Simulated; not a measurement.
**GePH+ (doublet): correlated methods under varied settings**

What do other methods and options give for GePH+ (doublet) at this geometry, and how long do they take?

Program: an electronic-structure code, Gaussian basis. Level of theory: the settings change from run to run. These are calculated values, not measurements.

17 further runs of the same task are left out: 4 that didn't finish, 13 set aside as unsound or not needed.

### Step 1. What is computed

The geometry is a PBE0/def2-TZVP stationary point (not a proven minimum) of the parent state, kept for this charge and spin. No spin-orbit coupling is included. The filled d shell of Ge may be among the frozen orbitals whatever the setting's name suggests; the logs give the count.

3 atoms, charge 1, spin multiplicity 2.

Atoms are counted from 1 here; the program's logs count them from 0.

Bond lengths: Ge1–P2 2.321 Å, Ge1–H3 1.598 Å. Angles: P2–Ge1–H3 92.4°.

### Step 2. CCSDT/STO-3G

The input, in.yaml:

```yaml
crystal:
  periodic: [false, false, false]
  atoms:
    - {symbol: Ge, position_ang: [0.000000, -0.031660, 0.685831]}
    - {symbol: P, position_ang: [0.000000, 0.023387, -1.634127]}
    - {symbol: H, position_ang: [0.000000, 1.562951, 0.790027]}
basis:
  gaussian: {orbitals: STO-3G}
total_charge: 1
magnetization: {spin_polarized: false, initial_magnetization: 1}
hamiltonian: {xc: {name: r2SCAN}}
correlation: {method: ccsdt, electrons: outside_noble_gas}
```

The run is started by

```bash
> dft run in.yaml --threads 1 --pin off --events-out ev --progress --plain --max-ram 2393MiB
```

The program printed (excerpt; [...] marks lines left out):

```text
Functional definition: r2SCAN
  name "r2SCAN"
  cite "Furness, Kaplan, Ning, Perdew & Sun, J. Phys. Chem. Lett. 11, 8208 (2020) doi:10.1021/acs.jpclett.0c02405"
  cite "Furness, Kaplan, Ning, Perdew & Sun, J. Phys. Chem. Lett. 11, 9248 (2020) doi:10.1021/acs.jpclett.0c03077"
  parent r2scan
[...]
380 factors; integrals over basis functions are off by at most 3.6e-8 eV
[...]
mean field -65057.81891456 eV, -2390.8307473366 hartree, gradient 1.7e-6 eV, S^2 0.750000; 11 other end points of the search recorded, 0 dependent functions left out
unrestricted determinant -65007.49604795 eV, -2388.9814160987 hartree, S^2 1.6577
19 core orbitals not correlated, not the lowest: weight in the atoms' cores, before any rotation towards them, 0.596 or more for the frozen orbitals, at most 0.418 for the correlated occupied ones
reference -65004.35621243 eV, -2388.8660292716 hartree; 5, 4 occupied and 4, 5 virtual orbitals, 380 factors
second order -2.55125205 eV of doubles, -0.30783776 eV of singles
cycle   1  -2.76370297 eV  change    1.1e-1 eV  update   1.3e-1
[...]
cycle  43  -3.39772480 eV  change    1.6e-7 eV  update   4.6e-7
Total energy: -65007.75393723 eV, -2388.9908933549 hartree
```

Run time: 16 s. Hardware: 1 thread of Arm Neoverse V2, shared host.

From the report: correlation -3.3977 eV; T1 0.057; largest double amplitude 0.30. The orbitals are Kohn-Sham ones, so correlation energy and T1 don't compare with those on Hartree-Fock orbitals.

### Step 3. CISD/cc-pVDZ

The input, in.yaml:

```yaml
crystal:
  periodic: [false, false, false]
  atoms:
    - {symbol: Ge, position_ang: [0.000000, -0.031660, 0.685831]}
    - {symbol: P, position_ang: [0.000000, 0.023387, -1.634127]}
    - {symbol: H, position_ang: [0.000000, 1.562951, 0.790027]}
basis:
  gaussian: {orbitals: cc-pVDZ, fitting: {mean_field: def2-universal-jkfit}}
total_charge: 1
magnetization: {spin_polarized: false, initial_magnetization: 1}
correlation: {active_space: {ras: {orbitals: [4, 1, 26], electrons: 9, max_holes: 2, max_particles: 2}, fixed_orbitals: true}}
```

The command is unchanged.

The program printed:

```text
Functional definition: HF
  name "HF"
  cite "Fock, Z. Phys. 61, 126 (1930) doi:10.1007/BF01340294"
  parent pbe
  exchange = exact_x
  correlation = 0
412 factors; integrals over basis functions are off by at most 4.2e-1 eV
mean field evaluation 1: about -65749.3615 eV, gradient 1.1e1 eV
mean field evaluation 2: about -65749.9934 eV, gradient 7.0e0 eV
mean field evaluation 4: about -65750.4408 eV, gradient 1.2e0 eV
mean field evaluation 8: about -65750.5026 eV, gradient 6.4e-3 eV
mean field evaluation 16: about -65749.8408 eV, gradient 5.6e-1 eV
mean field evaluation 32: about -65749.3455 eV, gradient 8.5e0 eV
mean field evaluation 64: about -65749.5419 eV, gradient 5.0e-3 eV
mean field -65750.50263793 eV, -2416.2864046524 hartree, gradient 1.6e-6 eV, S^2 0.750000; 10 other end points of the search recorded, 0 dependent functions left out
reference -65750.50263793 eV, -2416.2864046524 hartree; 24, 23 occupied and 26, 27 virtual orbitals, 412 factors
state -65755.31708828 eV, -2416.4633324396 hartree
Total energy: -65755.31708828 eV, -2416.4633324396 hartree
```

Run time: 3.6 s. Hardware: 1 thread of Arm Neoverse V2, shared host.

From the report: 15,733 determinants.

### Step 4. MP2 on ROHF/cc-pVDZ

The input, in.yaml:

```yaml
crystal:
  periodic: [false, false, false]
  atoms:
    - {symbol: Ge, position_ang: [0.000000, -0.031660, 0.685831]}
    - {symbol: P, position_ang: [0.000000, 0.023387, -1.634127]}
    - {symbol: H, position_ang: [0.000000, 1.562951, 0.790027]}
basis:
  gaussian: {orbitals: cc-pVDZ}
total_charge: 1
magnetization: {spin_polarized: false, initial_magnetization: 1}
correlation: {method: mp2, electrons: outside_noble_gas}
output: {forces: true}
```

The command is unchanged.

The program printed (excerpt; [...] marks lines left out):

```text
Functional definition: HF
  name "HF"
  cite "Fock, Z. Phys. 61, 126 (1930) doi:10.1007/BF01340294"
  parent pbe
[...]
564 factors; integrals over basis functions are off by at most 1.1e-3 eV
[...]
mean field -65750.50420573 eV, -2416.2864622680 hartree, gradient 9.3e-6 eV, S^2 0.750000; 9 other end points of the search recorded, 0 dependent functions left out
[...]
unrestricted determinant -65750.97975787 eV, -2416.3039384869 hartree, S^2 1.6168
19 core orbitals not correlated: weight in the atoms' cores, before any rotation towards them, 0.999 or more for the frozen orbitals, at most 0.000 for the correlated occupied ones
reference -65750.50420573 eV, -2416.2864622680 hartree; 5, 4 occupied and 26, 27 virtual orbitals, 564 factors
second order -4.06364512 eV of doubles, -0.06754634 eV of singles
[...]
Total energy: -65754.63539718 eV, -2416.4382807537 hartree
Atom 0 at     0.000000    -0.031660     0.685831 Å, force    -0.000000     0.387369    -0.919331 eV/Å
Atom 1 at     0.000000     0.023387    -1.634127 Å, force     0.000000    -0.098770     0.822900 eV/Å
Atom 2 at     0.000000     1.562951     0.790027 Å, force     0.000000    -0.288599     0.096431 eV/Å
Dipole moment:     0.000000     0.122982    -0.155747 e Å
```

It took 4.5 s on 1 thread of Arm Neoverse V2, shared host.

### Step 5. CCSD(T)/cc-pVDZ

Edit in.yaml of step 4 so:

```diff
@@ -9,4 +9,5 @@
 total_charge: 1
-magnetization: {spin_polarized: false, initial_magnetization: 1}
-correlation: {method: mp2, electrons: outside_noble_gas}
-output: {forces: true}
+magnetization: {spin_polarized: true, initial_magnetization: 1}
+hamiltonian: {xc: {name: PBE0}}
+correlation: {method: ccsd_t, electrons: valence}
+accuracy: high
```

The command is unchanged.

The program printed (excerpt; [...] marks lines left out):

```text
Functional definition: PBE0
  name "PBE0"
  cite "Adamo & Barone, J. Chem. Phys. 110, 6158 (1999) doi:10.1063/1.478522"
  cite "Perdew, Burke & Ernzerhof, Phys. Rev. Lett. 77, 3865 (1996) doi:10.1103/PhysRevLett.77.3865"
  parent pbe
[...]
1003 factors; integrals over basis functions are off by at most 4.4e-9 eV
[...]
mean field -65800.75575884 eV, -2418.1331727831 hartree, gradient 1.8e-8 eV, S^2 1.287247; 10 other end points of the search recorded, 0 dependent functions left out
14 core orbitals not correlated: weight in the atoms' cores, before any rotation towards them, 1.000 or more for the frozen orbitals, at most 0.000 for the correlated occupied ones
reference -65750.60789103 eV, -2416.2902726327 hartree; 10, 9 occupied and 26, 27 virtual orbitals, 1003 factors
second order -4.67919100 eV of doubles, -0.34435546 eV of singles
cycle   1  -5.33286559 eV  change   -3.1e-1 eV  update   8.3e-2
[...]
cycle  38  -5.64781522 eV  change   4.8e-10 eV  update   1.6e-9
perturbative correction -0.27289374 eV, -0.0100286601 hartree
Total energy: -65756.52860000 eV, -2416.5078546740 hartree
```

It took 30 s on 1 thread of Arm Neoverse V2, shared host.

From the report: ⟨S²⟩ of the determinant 1.287 (pure doublet: 0.75); correlation -5.9207 eV; T1 0.017; largest double amplitude 0.08. The determinant is far from a pure spin state, so its energy mixes those of several spin states (harmless only where they are near-degenerate, as at dissociation). The orbitals are Kohn-Sham ones, so correlation energy and T1 don't compare with those on Hartree-Fock orbitals.

### Step 6. BCCD on ROHF/cc-pVDZ

Edit in.yaml of step 5 so:

```diff
@@ -9,5 +9,5 @@
 total_charge: 1
-magnetization: {spin_polarized: true, initial_magnetization: 1}
-hamiltonian: {xc: {name: PBE0}}
-correlation: {method: ccsd_t, electrons: valence}
+magnetization: {spin_polarized: false, initial_magnetization: 1}
+correlation: {method: bccd, electrons: outside_noble_gas}
 accuracy: high
+output: {forces: true}
```

Same command.

The program printed (excerpt; [...] marks lines left out):

```text
Functional definition: HF
  name "HF"
  cite "Fock, Z. Phys. 61, 126 (1930) doi:10.1007/BF01340294"
  parent pbe
[...]
1003 factors; integrals over basis functions are off by at most 4.4e-9 eV
[...]
mean field -65750.50430527 eV, -2416.2864659262 hartree, gradient 3.4e-8 eV, S^2 0.750000; 11 other end points of the search recorded, 0 dependent functions left out
[...]
determinant -65750.50430527 eV, -2416.2864659262 hartree, with singles and doubles -65755.80775244 eV, -2416.4813640147 hartree
determinant -65749.85904990 eV, -2416.2627532286 hartree, with singles and doubles -65755.27991673 eV, -2416.4619664102 hartree
determinant -65749.54336877 eV, -2416.2511521610 hartree, with singles and doubles -65754.56722335 eV, -2416.4357754117 hartree
determinant -65748.16043067 eV, -2416.2003301233 hartree, with singles and doubles -65753.93499050 eV, -2416.4125412828 hartree
[...]
19 core orbitals not correlated: weight in the atoms' cores, before any rotation towards them, 0.999 or more for the frozen orbitals, at most 0.000 for the correlated occupied ones
reference -65750.50430527 eV, -2416.2864659262 hartree; 5, 4 occupied and 26, 27 virtual orbitals, 1003 factors
second order -4.06367042 eV of doubles, -0.06754629 eV of singles
cycle   1  -5.31474714 eV  change    1.0e-2 eV  update   5.9e-2
[...]
cycle  39  -5.33639736 eV  change   9.7e-11 eV  update  6.5e-10
WARN: the results are in doubt because among natural orbitals full CI differs from the method by -0.100 eV
[...]
Total energy: -65755.84070263 eV, -2416.4825749121 hartree
Atom 0 at     0.000000    -0.031660     0.685831 Å, force     0.000000     0.520225    -0.499092 eV/Å
Atom 1 at     0.000000     0.023387    -1.634127 Å, force    -0.000000    -0.247921     0.161776 eV/Å
Atom 2 at     0.000000     1.562951     0.790027 Å, force     0.000000    -0.272304     0.337315 eV/Å
Dipole moment:     0.000000     0.071083    -0.089274 e Å
In doubt: among natural orbitals full CI differs from the method by -0.100 eV
```

Wall time 22 s (1 thread of Arm Neoverse V2, shared host).

From the report: correlation -5.3364 eV; largest double amplitude 0.08. Mind the lines of doubt at the end of the log.

### Step 7. The runs in one table

 † marks a result that the program doubts.

| level | correlated | functions | energy (eV) | time |
| --- | --- | --- | --- | --- |
| CCSDT/STO-3G (on r2SCAN orbitals) | outside noble gas | 28 | -65007.7539 | 16 s |
| CISD/cc-pVDZ | outside noble gas | 50 | -65755.3171 | 3.6 s |
| MP2 on ROHF/cc-pVDZ | outside noble gas | 50 | -65754.6354 | 4.5 s |
| CCSD(T)/cc-pVDZ (on PBE0 orbitals) | valence | 50 | -65756.5286 | 30 s |
| BCCD on ROHF/cc-pVDZ † | outside noble gas | 50 | -65755.8407 | 22 s |

### Step 8. What came out

```
quantity                                     value
    runs                                         5
quickest                       CISD/cc-pVDZ, 3.6 s
 slowest  CCSD(T)/cc-pVDZ (on PBE0 orbitals), 30 s
```

Total energies in different bases, with other cores or another treatment of relativity can't be set against each other. CCSD(T)/cc-pVDZ (on PBE0 orbitals) took 8 times as long as CISD/cc-pVDZ; the jobs differ in more than the method.
